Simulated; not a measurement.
# Mo3WSe8: properties of a relaxed candidate

The task, for Mo3WSe8: get its elastic tensor and get the carriers' masses.

Program: an electronic-structure code. Level of theory: DFT PBE, scalar-relativistic, plane waves, PAW. These are calculated values, not measurements.

### Step 1. Starting point

Symmetry: P-6m2, No. 187, hexagonal system. The conventional cell has a = 3.320 Å, b = 3.320 Å, c = 32.648 Å, α = 90.00°, β = 90.00°, γ = 120.00°. Mo (site symmetry -6m2) has 6 Se at 2.54 Å in its first shell of neighbours. Around Mo (site symmetry 3m) lie 6 Se at 2.54 Å. Around W (site symmetry -6m2) lie 6 Se at 2.55 Å. Se (site symmetry 3m) has 3 Mo at 2.54 Å in its first shell of neighbours. Se (site symmetry 3m) is surrounded by 3 W at 2.55 Å.

As a file:

```cif
data_structure
_symmetry_space_group_name_H-M 'P 1'
_symmetry_Int_Tables_number 1
_cell_length_a 3.3204
_cell_length_b 3.3204
_cell_length_c 32.6481
_cell_angle_alpha 90.000
_cell_angle_beta 90.000
_cell_angle_gamma 120.000
_cell_volume 311.72
loop_
_atom_site_label
_atom_site_type_symbol
_atom_site_fract_x
_atom_site_fract_y
_atom_site_fract_z
_atom_site_occupancy
Mo1 Mo 0.00000 0.00000 0.00000 1
Mo2 Mo 0.00000 0.00000 0.24998 1
Mo3 Mo 0.00000 0.00000 0.75002 1
W1 W 0.00000 0.00000 0.50000 1
Se1 Se 0.33333 0.66667 0.05112 1
Se2 Se 0.33333 0.66667 0.30109 1
Se3 Se 0.33333 0.66667 0.55140 1
Se4 Se 0.33333 0.66667 0.80114 1
Se5 Se 0.33333 0.66667 0.19886 1
Se6 Se 0.33333 0.66667 0.44860 1
Se7 Se 0.33333 0.66667 0.69891 1
Se8 Se 0.33333 0.66667 0.94888 1
```

The cell was relaxed beforehand at this level, from a generated guess; it needn't be the stable form of this composition. At a tolerance of 0.02 Å it has space group P-6m2 (No. 187); it has 25.98 Å³/atom, an uncorrected energy of -0.65 eV/atom over the elements and, on its mesh, gap 1.22 eV.

### Step 2. Elastic constants, atoms relaxed

input.yaml reads:

```yaml
crystal:
  lattice:
    - [3.3202484201, 0.0, 0.0]
    - [-1.66012421, 2.8754194787, 0.0]
    - [0.0, 0.0, 32.5719664564]
  atoms:
    - { symbol: Mo, position: [0.0, 0.0, 0.0] }
    - { symbol: Mo, position: [0.0, 0.0, 0.2498048814] }
    - { symbol: Mo, position: [0.0, 0.0, 0.7501951186] }
    - { symbol: W, position: [0.0, 0.0, 0.5] }
    - { symbol: Se, position: [0.3333333333, 0.6666666667, 0.0512363795] }
    - { symbol: Se, position: [0.3333333333, 0.6666666667, 0.301041067] }
    - { symbol: Se, position: [0.3333333333, 0.6666666667, 0.5515280284] }
    - { symbol: Se, position: [0.3333333333, 0.6666666667, 0.801431516] }
    - { symbol: Se, position: [0.3333333333, 0.6666666667, 0.198568484] }
    - { symbol: Se, position: [0.3333333333, 0.6666666667, 0.4484719716] }
    - { symbol: Se, position: [0.3333333333, 0.6666666667, 0.698958933] }
    - { symbol: Se, position: [0.3333333333, 0.6666666667, 0.9487636205] }
basis:
  ecutwfc: 420
kpoints:
  mp_grid: { grid: [12, 12, 1] }
hamiltonian:
  xc: pbe
scf:
  occupations: { method: fixed }
output:
  forces: true
  stress: true
  eigenvalues: true
  polarization: {}
elastic:
  mode: relaxed_ion
  stencil: two_point
```

Started as:

```
> dft run input.yaml --threads 4 --pin off --max-ram 8192MiB --backend cpu --events-out ev --progress --plain --runs-dir out
```

The log of the run:

```text
Error: inconsistent input (output.polarization.axes, kpoints.mp_grid): the SCF mesh [12, 12, 1] has one point along b3, and a string of one point is the single-point formula of a large cell, not a Berry phase — drop the axis, sample it with more points, or give output.polarization.string_points
```

Run time: 0.09 s. Hardware: 4 threads of AMD EPYC 7R43 (Zen 3), shared host; peak memory 0.1 GiB.

The input was turned down before any cycle.

### Step 3. Elastic constants, atoms relaxed, without polarisation

input.yaml: that of step 2 with these lines changed.

```diff
@@ -30,3 +30,2 @@
   eigenvalues: true
-  polarization: {}
 elastic:
```

Started as:

```
> dft run input.yaml --threads 4 --pin off --max-ram 8192MiB --backend cpu --events-out ev --progress --plain --runs-dir out
```

The log of the run (excerpt; [...] marks lines left out):

```text
Warning: RAYON_NUM_THREADS=4 ignored (pool sized by the plan → 4); use --threads N
[...]
Pseudopotentials: kind: paw
Pseudopotential: Mo, paw, valence charge 14, recommended cutoff 420 eV (normal), Mo.paw
Pseudopotential: W, paw, valence charge 14, recommended cutoff 420 eV (normal), W.paw
Pseudopotential: Se, paw, valence charge 16, recommended cutoff 420 eV (normal), Se.paw
Functional definition: PBE
[...]
Crystal: 12 atoms, lattice volume = 310.968 Å³
Basis set: ecut = 420 eV, 6157 PW (Γ), exchange–correlation on 48×48×450 points (8 copies of the dense FFT grid, shifted against one another)
Bands: 111, of which v1, the nominal top of the filled ones, is band 92 counted from 1 (91 counted from 0)
Symmetry: 12 space group operations
Space group: P-6m2 (ITA 187), of the structure as read, at distance tolerance 6.8e-5 Å
k-points: 19 of 144 (time reversal used)
[...]
     2.000e-3       0.2724      -69013.3554145      10   78603   6181   relax 4 steps, max|allowed force component| 8.49e-7 eV/Å
  strain η (Voigt 33):  stress-route row diagonal C_33 = 1.81 GPa, energy-path curvature d²(F+E_count+ΔE)/dδ²/Ω₀ = 1.86 GPa
         δ    σ_33 (GPa)             F (eV)   n_scf  n_hpsi   n_pw
    -2.000e-3      -0.0046      -69013.3559283      10   34928   6157   relax 4 steps, max|allowed force component| 2.37e-5 eV/Å
     2.000e-3       0.0026      -69013.3559399      10   34897   6181   relax 4 steps, max|allowed force component| 7.90e-6 eV/Å
  strain η (Voigt 23):  stress-route row diagonal C_44 = -0.10 GPa, energy-path curvature d²(F+E_count+ΔE)/dδ²/Ω₀ = -0.06 GPa
         δ    σ_23 (GPa)             F (eV)   n_scf  n_hpsi   n_pw
    -2.000e-3       0.0002      -69013.3559381      10   78781   6167   relax 5 steps, max|allowed force component| 4.22e-6 eV/Å
     2.000e-3      -0.0002      -69013.3559381      10   78867   6167   relax 5 steps, max|allowed force component| 4.16e-5 eV/Å
```

It took 22 min on 4 threads of AMD EPYC 7R43 (Zen 3), shared host; peak memory 2 GiB.

### Step 4. Seeking the band edges over the whole zone

input.yaml reads:

```yaml
crystal:
  lattice:
    - [3.3203573658, 0.0, 0.0]
    - [-1.6601786829, 2.8755138284, 0.0]
    - [0.0, 0.0, 32.6481489871]
  atoms:
    - { symbol: Mo, position: [0.0, 0.0, 0.0] }
    - { symbol: Mo, position: [0.0, 0.0, 0.2499765536] }
    - { symbol: Mo, position: [0.0, 0.0, 0.7500234464] }
    - { symbol: W, position: [0.0, 0.0, 0.5] }
    - { symbol: Se, position: [0.3333333333, 0.6666666667, 0.0511162176] }
    - { symbol: Se, position: [0.3333333333, 0.6666666667, 0.3010927191] }
    - { symbol: Se, position: [0.3333333333, 0.6666666667, 0.5514030755] }
    - { symbol: Se, position: [0.3333333333, 0.6666666667, 0.8011396558] }
    - { symbol: Se, position: [0.3333333333, 0.6666666667, 0.1988603442] }
    - { symbol: Se, position: [0.3333333333, 0.6666666667, 0.4485969245] }
    - { symbol: Se, position: [0.3333333333, 0.6666666667, 0.6989072809] }
    - { symbol: Se, position: [0.3333333333, 0.6666666667, 0.9488837824] }
basis:
  ecutwfc: 420
kpoints:
  mp_grid: { grid: [12, 12, 1] }
  band_path: { path: [VBM, CBM], npoints: 2 }
hamiltonian:
  xc: pbe
scf:
  occupations: { method: gaussian, width: 0.02 }
output:
  forces: false
  stress: false
  eigenvalues: true
checkpoint:
  read: start.run
  write: ck
  compress: false
  write_wavefunctions: false
  write_every: 100000
```

Started as:

```
> dft run input.yaml --threads 4 --pin off --max-ram 8192MiB --backend cpu --events-out ev --progress --plain --runs-dir out
```

The log of the run (excerpt; [...] marks lines left out):

```text
Warning: checkpoint.read: basis.xc_grid differs: saved 2, current 1 (points along each axis for each point of the dense box; where the key is left out runs that use forces, runs that use the stress, dielectric runs by a finite field, finite-displacement phonons, runs of [...]
Warning: RAYON_NUM_THREADS=4 ignored (pool sized by the plan → 4); use --threads N
[...]
Pseudopotentials: kind: paw
Pseudopotential: Mo, paw, valence charge 14, recommended cutoff 420 eV (normal), Mo.paw
Pseudopotential: W, paw, valence charge 14, recommended cutoff 420 eV (normal), W.paw
Pseudopotential: Se, paw, valence charge 16, recommended cutoff 420 eV (normal), Se.paw
Functional definition: PBE
[...]
Crystal: 12 atoms, lattice volume = 311.716 Å³
Basis set: ecut = 420 eV, 6181 PW (Γ)
Bands: 111, of which v1, the nominal top of the filled ones, is band 92 counted from 1 (91 counted from 0)
Symmetry: 12 space group operations
Space group: P-6m2 (ITA 187), of the structure as read, at distance tolerance 6.8e-5 Å
k-points: 19 of 144 (time reversal used)
[...]
SCF iter   1: F=—  HF=-69013.355930 eV  |F-HF|=—  |Δ(HF+E_count)|=         —  Δρ=1.55e-6  dr2=1.32e-8  ethr=2.27e-8  ⟨swp⟩=4.8  Hψ=14824  notcnv=0
[...]
SCF iter   2: F=-69013.355929 eV  HF=-69013.355929 eV  |F-HF|=8.24e-9  |Δ(HF+E_count)|=   1.02e-6  Δρ=1.01e-6  dr2=7.42e-9  ethr=7.18e-12  ⟨swp⟩=6.9  Hψ=7247  notcnv=0
[...]
NSCF: frozen V_eff on 28 k-points
NSCF: frozen V_eff on 28 k-points
NSCF: frozen V_eff on 28 k-points
NSCF: frozen V_eff on 28 k-points
NSCF: frozen V_eff on 6 k-points
NSCF: frozen V_eff on 14 k-points
NSCF: frozen V_eff on 9 k-points
NSCF: frozen V_eff on 8 k-points
NSCF: frozen V_eff on 8 k-points
NSCF: frozen V_eff on 5 k-points
NSCF: frozen V_eff on 5 k-points
NSCF: frozen V_eff on 5 k-points
NSCF: frozen V_eff on 3 k-points
SCF converged after 2 iterations
Free energy (F): -69013.355929 eV
[...]
E sigma→0 (E₀):  -69013.355929 eV
Fermi energy:    9.101626 eV
[...]
--- Band table (eV; the first three rows and the last of 19) ---
[...]
```

Wall time 1.8 min (4 threads of AMD EPYC 7R43 (Zen 3), shared host); peak memory 1.4 GiB.

start.run is the saved state of the run that this one goes on from.

(Part 1 of 2 ends here.)
